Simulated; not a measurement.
# Li: response to strain

Li is deformed so: equal xx and yy strain of +1 %. What stress and forces result, by LAPW, PAW and all-electron datasets made for the crystal?

Program: an electronic-structure code. Level of theory: DFT LDA, scalar-relativistic. These are calculated values, not measurements.

## Step 1: The structure to begin with

It takes space group Fm-3m (No. 225, cubic). Conventional cell: a = 4.404 Å, b = 4.404 Å, c = 4.404 Å, α = 90.00°, β = 90.00°, γ = 90.00°. Around Li (site symmetry m-3m) lie 12 Li at 3.11 Å.

Coordinates:

```
CELL_PARAMETERS angstrom
0.00000 2.20200 2.20200
2.20200 0.00000 2.20200
2.20200 2.20200 0.00000
ATOMIC_POSITIONS crystal
Li 0.00000 0.00000 0.00000
```

## Step 2: After the deformation

Space group Fm-3m before, I4/mmm after.

## Step 3: All-electron LAPW

input.yaml reads:

```yaml
crystal:
  lattice:
    - [0.0, 2.22402, 2.202]
    - [2.22402, 0.0, 2.202]
    - [2.22402, 2.22402, 0.0]
  atoms:
    - { symbol: Li, position: [0.0, 0.0, 0.0] }
kpoints:
  mp_grid: { grid: [16, 16, 16] }
  band_path:
    path:
      - [0.0, 0.0, 0.0]
      - [0.0, 0.5, 0.5]
      - [0.25, 0.75, 0.5]
      - [0.0, 0.5, 0.0]
      - [0.0, 0.0, 0.0]
      - [0.5, 0.5, 0.0]
      - [0.3775125, 0.6224875, 0.0]
      - [-0.3775125, 0.3775125, 0.0]
      - [0.0, 0.0, 0.0]
    npoints: 5
scf:
  occupations: { method: fermi_dirac, width: 0.05 }
hamiltonian:
  xc: lda
  pseudopotentials: { kind: all_electron, lapw: { basis_error: 0.0005 } }
output:
  forces: true
  stress: true
  eigenvalues: true
```

Launch:

```console
> dft run input.yaml --threads 1 --pin off --max-ram 3072MiB --backend cpu --events-out ev --progress --plain --runs-dir out
```

Output (excerpt; [...] marks lines left out):

```text
LAPW: plane waves up to 4.321 Å⁻¹, error target 5.0e-4 eV per atom; small_component_spin mean_spin; Li in spheres of 1.565 Å, 3 of its electrons in bands, Dirac shells []
[...]
Pseudopotentials: kind: all_electron
Pseudopotential: Li, LAPW, valence charge 3, Koelling and Harmon's equation, gaussian nucleus
Functional definition: SPW92
[...]
Crystal: 1 atoms, lattice volume = 21.783 Å³
Basis set: ecut = 71.14243765135711 eV, 27 PW (Γ), exchange–correlation at level 2
Bands: 6, of which v1, the nominal top of the filled ones, is band 2 counted from 1 (1 counted from 0)
Symmetry: 16 space group operations
Space group: I4/mmm (ITA 139), of the structure as read, at distance tolerance 2.8e-5 Å
k-points: 349 of 4096
[...]
SCF iter   1: F=—  HF=-201.635768 eV  |F-HF|=—  |Δ(HF+E_count)|=         —  Δρ=1.49e-3  dr2=5.16e-4  ethr=1.74e-5  ⟨swp⟩=4.1  Hψ=18605  notcnv=0
[...]
SCF iter   4: F=-201.634799 eV  HF=-201.634799 eV  |F-HF|=9.09e-10  |Δ(HF+E_count)|=   2.27e-7  Δρ=1.32e-6  dr2=3.82e-10  ethr=1.85e-8  ⟨swp⟩=2.0  Hψ=5804  notcnv=0
[...]
NSCF: frozen V_eff on 41 k-points
SCF converged after 4 iterations
Free energy (F): -201.634799 eV
[...]
E sigma→0 (E₀):  -201.632961 eV
Entropy (-TS):   -0.003677 eV (-3.677 meV/atom)
Fermi energy:    0.570893 eV
[...]
--- Forces (eV/Å), atoms counted from 1 ---
  atom   1  Li     0.00000000     0.00000000    -0.00000000
[...]
--- Stress (GPa, compression-positive) ---
       -1.660101      -0.000000       0.000000
       -0.000000      -1.660101       0.000000
        0.000000       0.000000      -1.648430
  P = ⅓ Tr σ = -1.6562 GPa (-16.562 kbar)
--- Band table (eV; the first three rows and the last of 349) ---
  k-point 0: bands = ["-45.1803", "-2.8310", "13.9817", "13.9923", "13.9923", "18.0006"]
[...]
```

Wall time 3.3 s (1 thread of Arm Neoverse V2, shared host); peak memory 0.21 GiB.

Read from it: pressure -1.66 GPa; no gap.

## Step 4: PAW on the default files

input.yaml reads:

```yaml
crystal:
  lattice:
    - [0.0, 2.22402, 2.202]
    - [2.22402, 0.0, 2.202]
    - [2.22402, 2.22402, 0.0]
  atoms:
    - { symbol: Li, position: [0.0, 0.0, 0.0] }
kpoints:
  mp_grid: { grid: [16, 16, 16] }
scf:
  occupations: { method: fermi_dirac, width: 0.05 }
hamiltonian:
  xc: lda
  pseudopotentials: { kind: paw }
output:
  forces: true
  stress: true
  eigenvalues: true
  efg: { contact_densities: true }
```

Launch:

```console
> dft run input.yaml --threads 1 --pin off --max-ram 3072MiB --backend cpu --events-out ev --progress --plain --runs-dir out
```

Output (excerpt; [...] marks lines left out):

```text
[...]
Pseudopotentials: kind: paw
Pseudopotential: Li, paw, valence charge 3, recommended cutoff 420 eV (normal)
Functional definition: SPW92
[...]
Crystal: 1 atoms, lattice volume = 21.783 Å³
Basis set: ecut = 420 eV, 411 PW (Γ)
Bands: 6, of which v1, the nominal top of the filled ones, is band 2 counted from 1 (1 counted from 0)
Symmetry: 16 space group operations
Space group: I4/mmm (ITA 139), of the structure as read, at distance tolerance 2.8e-5 Å
k-points: 349 of 4096
[...]
SCF iter   1: F=—  HF=-201.633704 eV  |F-HF|=—  |Δ(HF+E_count)|=         —  Δρ=4.20e-3  dr2=1.05e-3  ethr=1.77e-3  ⟨swp⟩=3.4  Hψ=16157  notcnv=0
[...]
SCF iter   6: F=-201.629470 eV  HF=-201.629470 eV  |F-HF|=2.84e-14  |Δ(HF+E_count)|=  1.71e-13  Δρ=4.38e-9  dr2=1.32e-15  ethr=1.00e-12  ⟨swp⟩=1.5  Hψ=5866  notcnv=0
[...]
SCF converged after 6 iterations
Free energy (F): -201.629470 eV
[...]
E sigma→0 (E₀):  -201.627631 eV
Entropy (-TS):   -0.003679 eV (-3.679 meV/atom)
Fermi energy:    0.674246 eV
[...]
--- Forces (eV/Å), atoms counted from 1 ---
  atom   1  Li     0.00000000    -0.00000000    -0.00000000
[...]
--- Stress (GPa, compression-positive) ---
       -1.667070      -0.000000       0.000000
       -0.000000      -1.667070       0.000000
        0.000000       0.000000      -1.655357
  P = ⅓ Tr σ = -1.6632 GPa (-16.632 kbar)
--- PAW observables at the nuclei: V_zz in 10²¹ V/m², potentials from the cell's mean, atoms counted from 1 ---
  atom   1  Li V_zz =    +0.000062   η = 0.0000   by run symmetry: allowed
            electrostatic potential = -159.694606 V   contact ρ = 91.626996 e/Å³
--- Band table (eV; the first three rows and the last of 349) ---
  k-point 0: bands = ["-45.0445", "-2.7270", "14.0804", "14.0909", "14.0909", "18.0963"]
[...]
```

Run time: 2.1 s. Hardware: 1 thread of Arm Neoverse V2, shared host; peak memory 0.32 GiB.

This run gives: pressure -1.66 GPa; no gap.

## Step 5: All-electron PAW on datasets made for the crystal

Changes to input.yaml since step 4:

```diff
@@ -13,3 +13,3 @@
   xc: lda
-  pseudopotentials: { kind: paw }
+  pseudopotentials: { kind: all_electron, datasets: crystal }
 output:
```

Launch:

```console
> dft run input.yaml --threads 1 --pin off --max-ram 3072MiB --backend cpu --events-out ev --progress --plain --runs-dir out
```

Output (excerpt; [...] marks lines left out):

```text
[...]
Pseudopotentials: kind: all_electron
Pseudopotential: Li, paw, valence charge 1, recommended cutoff 100 eV (normal), Koelling and Harmon's equation, gaussian nucleus
Functional definition: SPW92
[...]
Crystal: 1 atoms, lattice volume = 21.783 Å³
Basis set: ecut = 100 eV, 59 PW (Γ)
Bands: 5, of which v1, the nominal top of the filled ones, is band 1 counted from 1 (0 counted from 0)
Symmetry: 16 space group operations
Space group: I4/mmm (ITA 139), of the structure as read, at distance tolerance 2.8e-5 Å
k-points: 349 of 4096
[...]
SCF iter   1: F=—  HF=-201.634574 eV  |F-HF|=—  |Δ(HF+E_count)|=         —  Δρ=2.10e-3  dr2=1.16e-3  ethr=1.11e-4  ⟨swp⟩=3.1  Hψ=11825  notcnv=0
[...]
SCF iter   5: F=-201.634939 eV  HF=-201.634939 eV  |F-HF|=1.05e-10  |Δ(HF+E_count)|=   4.00e-7  Δρ=7.26e-7  dr2=1.19e-10  ethr=5.04e-8  ⟨swp⟩=1.7  Hψ=1989  notcnv=0
[...]
SCF converged after 5 iterations
[...]
Past the cutoffs: a stress includes 0.0000 GPa for waves and charges beyond them, in addition to the slope of what the spheres take
In the spheres:  the bands' charges fall short by 4.6e-7 e at most (sound up to 1e-3)
Fermi energy:    0.570860 eV
[...]
  The terms above E_closure are by the made datasets' own strengths, without shells solved beside the bands.
--- Forces (eV/Å), atoms counted from 1 ---
  atom   1  Li     0.00000000    -0.00000000    -0.00000000
[...]
--- Stress (GPa, compression-positive) ---
       -1.661664      -0.000000       0.000000
       -0.000000      -1.661664       0.000000
        0.000000       0.000000      -1.649883
  P = ⅓ Tr σ = -1.6577 GPa (-16.577 kbar)
--- PAW observables at the nuclei: V_zz in 10²¹ V/m², potentials from the cell's mean, atoms counted from 1 ---
  atom   1  Li V_zz =    +0.000533   η = 0.0000   by run symmetry: allowed
            electrostatic potential = -159.334832 V   contact ρ = 91.633072 e/Å³
--- Band table (eV; the first three rows and the last of 349) ---
  k-point 0: bands = ["-2.8310", "13.9823", "13.9928"]
[...]
```

Wall time 2.8 s (1 thread of Arm Neoverse V2, shared host); peak memory 0.26 GiB.

Result: pressure -1.66 GPa; no gap.

## Step 6: Stress and forces compared

Stress (GPa, compression positive):

```csv
method,xx,yy,zz,yz,xz,xy
LAPW,-1.66,-1.66,-1.65,0.00,0.00,0.00
PAW,-1.67,-1.67,-1.66,0.00,0.00,0.00
crystal datasets,-1.66,-1.66,-1.65,0.00,0.00,0.00
```

| method | pressure (GPa) | SCF cycles, all passes |
| --- | --- | --- |
| LAPW | -1.66 | 4 |
| PAW | -1.66 | 6 |
| crystal datasets | -1.66 | 5 |

## Step 7: Results

| quantity | value |
| --- | --- |
| pressure | LAPW -1.66, PAW -1.66, crystal datasets -1.66 GPa |
| largest shear or deviatoric stress (LAPW) | 0.01 GPa |

**Reading.** The largest part of the stress beyond the pressure is 0.01 GPa in size, in the zz component. No run of the undeformed cell stands beside it, so the pressure holds what the given cell had before the change. PAW: stress within 0.01 GPa of LAPW. Crystal datasets: stress within 0.01 GPa of LAPW.
